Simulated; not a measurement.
# C₆H₇B: Born-Oppenheimer dynamics

Aim: follow C₆H₇B for 20 steps with a Nosé-Hoover thermostat (1000 K) and see how far bonds stretch and how energy moves between motion and potential.

Method: r2SCAN/6-31G* with D4 dispersion; program: unnamed code, Gaussian basis.

### Step 1. The geometry

The geometry comes from an earlier relaxation with PBE0-D4 in a triple-zeta def2 set; it is a stationary point, not always the lowest conformer.

SMILES `Bc1ccccc1`, 14 atoms, charge 0, spin multiplicity 1.

Atoms are counted from 1 here; the program's logs count them from 0.

Bond lengths: B1–C2 1.532 Å, B1–H8 1.198 Å, B1–H9 1.198 Å, C2–C3 1.403 Å, C2–C7 1.403 Å, C3–C4 1.384 Å, C3–H10 1.085 Å, C4–C5 1.389 Å, C4–H11 1.084 Å, C5–C6 1.389 Å, C5–H12 1.085 Å, C6–C7 1.384 Å, C6–H13 1.084 Å, C7–H14 1.085 Å. Angles: C2–B1–H8 120.3°, C2–B1–H9 120.3°, H8–B1–H9 119.5°, B1–C2–C3 121.1°, B1–C2–C7 121.1°, C3–C2–C7 117.8°, C2–C3–C4 121.3°, C2–C3–H10 118.8°, C4–C3–H10 119.9°, C3–C4–C5 119.6°, C3–C4–H11 120.4°, C5–C4–H11 120.0°, C4–C5–C6 120.4°, C4–C5–H12 119.8°, C6–C5–H12 119.8°, C5–C6–C7 119.6°, C5–C6–H13 120.0°, C7–C6–H13 120.4° and more.

### Step 2. The run

in.yaml reads:

```yaml
crystal:
  periodic: [false, false, false]
  atoms:
    - {symbol: B, position_ang: [-0.426947, -1.863247, 1.463884]}
    - {symbol: C, position_ang: [-0.155809, -0.677614, 0.532641]}
    - {symbol: C, position_ang: [-0.017492, -0.859808, -0.851922]}
    - {symbol: C, position_ang: [0.227653, 0.208442, -1.696292]}
    - {symbol: C, position_ang: [0.340393, 1.488559, -1.168743]}
    - {symbol: C, position_ang: [0.208401, 1.700513, 0.197771]}
    - {symbol: C, position_ang: [-0.036996, 0.627119, 1.035522]}
    - {symbol: H, position_ang: [-0.524325, -2.970929, 1.018464]}
    - {symbol: H, position_ang: [-0.543189, -1.690305, 2.643470]}
    - {symbol: H, position_ang: [-0.106082, -1.861436, -1.259545]}
    - {symbol: H, position_ang: [0.331810, 0.051133, -2.763784]}
    - {symbol: H, position_ang: [0.532793, 2.327998, -1.828100]}
    - {symbol: H, position_ang: [0.297781, 2.702442, 0.601849]}
    - {symbol: H, position_ang: [-0.140989, 0.788031, 2.103488]}
basis:
  gaussian: {orbitals: "6-31G*"}
hamiltonian: {xc: {name: r2SCAN}, dispersion: d4}
md: {timestep: 1 fs, n_steps: 20, ensemble: nvt_nose_hoover, temperature: 1000, initial_velocities: maxwell_boltzmann, seed: 475}
```

Command:

```console
dft run in.yaml --threads 4 --pin off --events-out ev --progress --plain --max-ram 11315MiB
```

What it wrote, shortened:

```text
Functional definition: r2SCAN
  name "r2SCAN"
  cite "Furness, Kaplan, Ning, Perdew & Sun, J. Phys. Chem. Lett. 11, 8208 (2020) doi:10.1021/acs.jpclett.0c02405"
  cite "Furness, Kaplan, Ning, Perdew & Sun, J. Phys. Chem. Lett. 11, 9248 (2020) doi:10.1021/acs.jpclett.0c03077"
  parent r2scan
[...]
1427 factors; their error is unknown
[...]
mean field -7007.36586459 eV, -257.5159457606 hartree, gradient 6.3e-5 eV, S^2 0.000000; 0 other end points of the search recorded, 0 dependent functions left out
[...]
reference -7007.36587248 eV, -257.5159460504 hartree; 24, 24 occupied and 95, 95 virtual orbitals, 1427 factors
md step     0: t =     0.00 fs  T =  1000.0 K  F+E_penalty+E_count = -7007.45837250 eV  E_kin = 1.551120 eV  conserved = -7005.90725251 eV  (30 SCF iters)
[...]
md step     5: t =     5.00 fs  T =   480.2 K  F+E_penalty+E_count = -7006.63780652 eV  E_kin = 0.744899 eV  conserved = -7005.89333481 eV  (32 SCF iters, 3 dispersion substeps)
[...]
md step    10: t =    10.00 fs  T =   386.3 K  F+E_penalty+E_count = -7006.49002324 eV  E_kin = 0.599182 eV  conserved = -7005.89269425 eV  (32 SCF iters, 3 dispersion substeps)
[...]
md step    15: t =    15.00 fs  T =   617.8 K  F+E_penalty+E_count = -7006.84485247 eV  E_kin = 0.958244 eV  conserved = -7005.89366795 eV  (32 SCF iters, 3 dispersion substeps)
[...]
md step    20: t =    20.00 fs  T =   483.6 K  F+E_penalty+E_count = -7006.62588352 eV  E_kin = 0.750133 eV  conserved = -7005.88975136 eV  (52 SCF iters, 3 dispersion substeps)
Total energy: -7006.62589145 eV, -257.4887522491 hartree
Atom 0 at    -0.399647    -1.848993     1.556452 Å, force     0.399730    -0.556307     0.260794 eV/Å
Atom 1 at    -0.159962    -0.741954     0.503232 Å, force    -0.543478     1.224835     0.166240 eV/Å
Atom 2 at    -0.130739    -0.859221    -0.912931 Å, force     1.125559    -0.432952    -0.417424 eV/Å
Atom 3 at     0.316595     0.234746    -1.703750 Å, force    -1.274676    -0.772788     2.026423 eV/Å
Atom 4 at     0.396120     1.510986    -1.187452 Å, force    -0.303770     0.507701     1.727418 eV/Å
Atom 5 at     0.167430     1.733796     0.206067 Å, force    -0.324160    -1.114075     0.044208 eV/Å
Atom 6 at    -0.051086     0.581273     1.039160 Å, force     0.800350     0.724026     0.127878 eV/Å
Atom 7 at    -0.564281    -3.027624     1.228344 Å, force    -0.044334     0.705322     0.249853 eV/Å
Atom 8 at    -0.294310    -1.536909     2.770194 Å, force    -0.241384    -0.359155    -1.133096 eV/Å
Atom 9 at    -0.314346    -1.869575    -1.330865 Å, force     0.163193     0.659808    -0.049009 eV/Å
Atom 10 at     0.449763     0.361964    -2.724506 Å, force     0.090873    -1.525410    -2.323185 eV/Å
Atom 11 at     0.580110     2.232882    -1.995870 Å, force     0.036732     0.606462     1.043460 eV/Å
Atom 12 at     0.071754     2.730301     0.644328 Å, force     0.346553    -0.093396    -0.132362 eV/Å
Atom 13 at    -0.042479     0.631725     2.178472 Å, force    -0.231187     0.425931    -1.591199 eV/Å
Dipole moment:     0.027845     0.298445    -0.265809 e Å
```

Wall time 61 s (4 threads of Arm Neoverse V2, shared host).

### Step 3. The trajectory

Step by step, with energies from the first frame:

| time (fs) | T (K) | potential (meV) | conserved (meV) | B1–H9 (Å) |
| --- | --- | --- | --- | --- |
| 0.0 | 1000 | 0.0 | 0.00 | 1.198 |
| 1.0 | 911 | 148.3 | 9.75 | 1.158 |
| 2.0 | 741 | 426.7 | 25.54 | 1.130 |
| 3.0 | 621 | 612.5 | 24.97 | 1.123 |
| 4.0 | 558 | 700.8 | 15.72 | 1.139 |
| 5.0 | 480 | 820.6 | 13.92 | 1.173 |
| 6.0 | 363 | 1007.4 | 19.34 | 1.215 |
| 7.0 | 253 | 1185.4 | 26.02 | 1.254 |
| 8.0 | 213 | 1251.8 | 29.60 | 1.282 |
| 9.0 | 272 | 1155.4 | 24.96 | 1.294 |
| 10.0 | 386 | 968.3 | 14.56 | 1.289 |
| 11.0 | 472 | 835.0 | 12.78 | 1.268 |
| 12.0 | 515 | 776.8 | 20.46 | 1.234 |
| 13.0 | 567 | 694.8 | 18.65 | 1.192 |
| 14.0 | 618 | 608.7 | 11.21 | 1.154 |
| 15.0 | 618 | 613.5 | 13.59 | 1.129 |
| 16.0 | 578 | 682.6 | 18.97 | 1.126 |
| 17.0 | 541 | 741.2 | 19.01 | 1.145 |
| 18.0 | 515 | 781.8 | 18.05 | 1.180 |
| 19.0 | 495 | 815.7 | 19.43 | 1.221 |
| 20.0 | 484 | 832.5 | 17.50 | 1.258 |

Positions (Å) and forces (eV/Å) at 20.0 fs:

```xyz
14

B    -0.400   -1.849    1.556    0.400   -0.556    0.261
C    -0.160   -0.742    0.503   -0.543    1.225    0.166
C    -0.131   -0.859   -0.913    1.126   -0.433   -0.417
C     0.317    0.235   -1.704   -1.275   -0.773    2.026
C     0.396    1.511   -1.187   -0.304    0.508    1.727
C     0.167    1.734    0.206   -0.324   -1.114    0.044
C    -0.051    0.581    1.039    0.800    0.724    0.128
H    -0.564   -3.028    1.228   -0.044    0.705    0.250
H    -0.294   -1.537    2.770   -0.241   -0.359   -1.133
H    -0.314   -1.870   -1.331    0.163    0.660   -0.049
H     0.450    0.362   -2.725    0.091   -1.525   -2.323
H     0.580    2.233   -1.996    0.037    0.606    1.043
H     0.072    2.730    0.644    0.347   -0.093   -0.132
H    -0.042    0.632    2.178   -0.231    0.426   -1.591
```

### Step 4. Summary of results

| quantity | value |
| --- | --- |
| length | 20 steps of 1.0 fs |
| temperature, first and last frame | 1000, 484 K |
| temperature, second half | mean 526 K, from 386 to 618 K |
| swing of the potential | 1252 meV |
| largest change of the conserved energy | 29.60 meV |
| range of B1–H9 | 1.123 to 1.294 Å |

What this shows: From 1000 K at the start the temperature swings between 213 and 1000 K: with 14 atoms it has no steady value yet; energy flows between kinetic and potential parts, and any thermostat adds or takes heat. The conserved energy moves by 29.60 meV, 2.4 % of the potential's swing, so the step is short enough for this stretch. B1–H9 swings most, by 0.17 Å; no bond breaks. A run of 20 fs gives no averages.
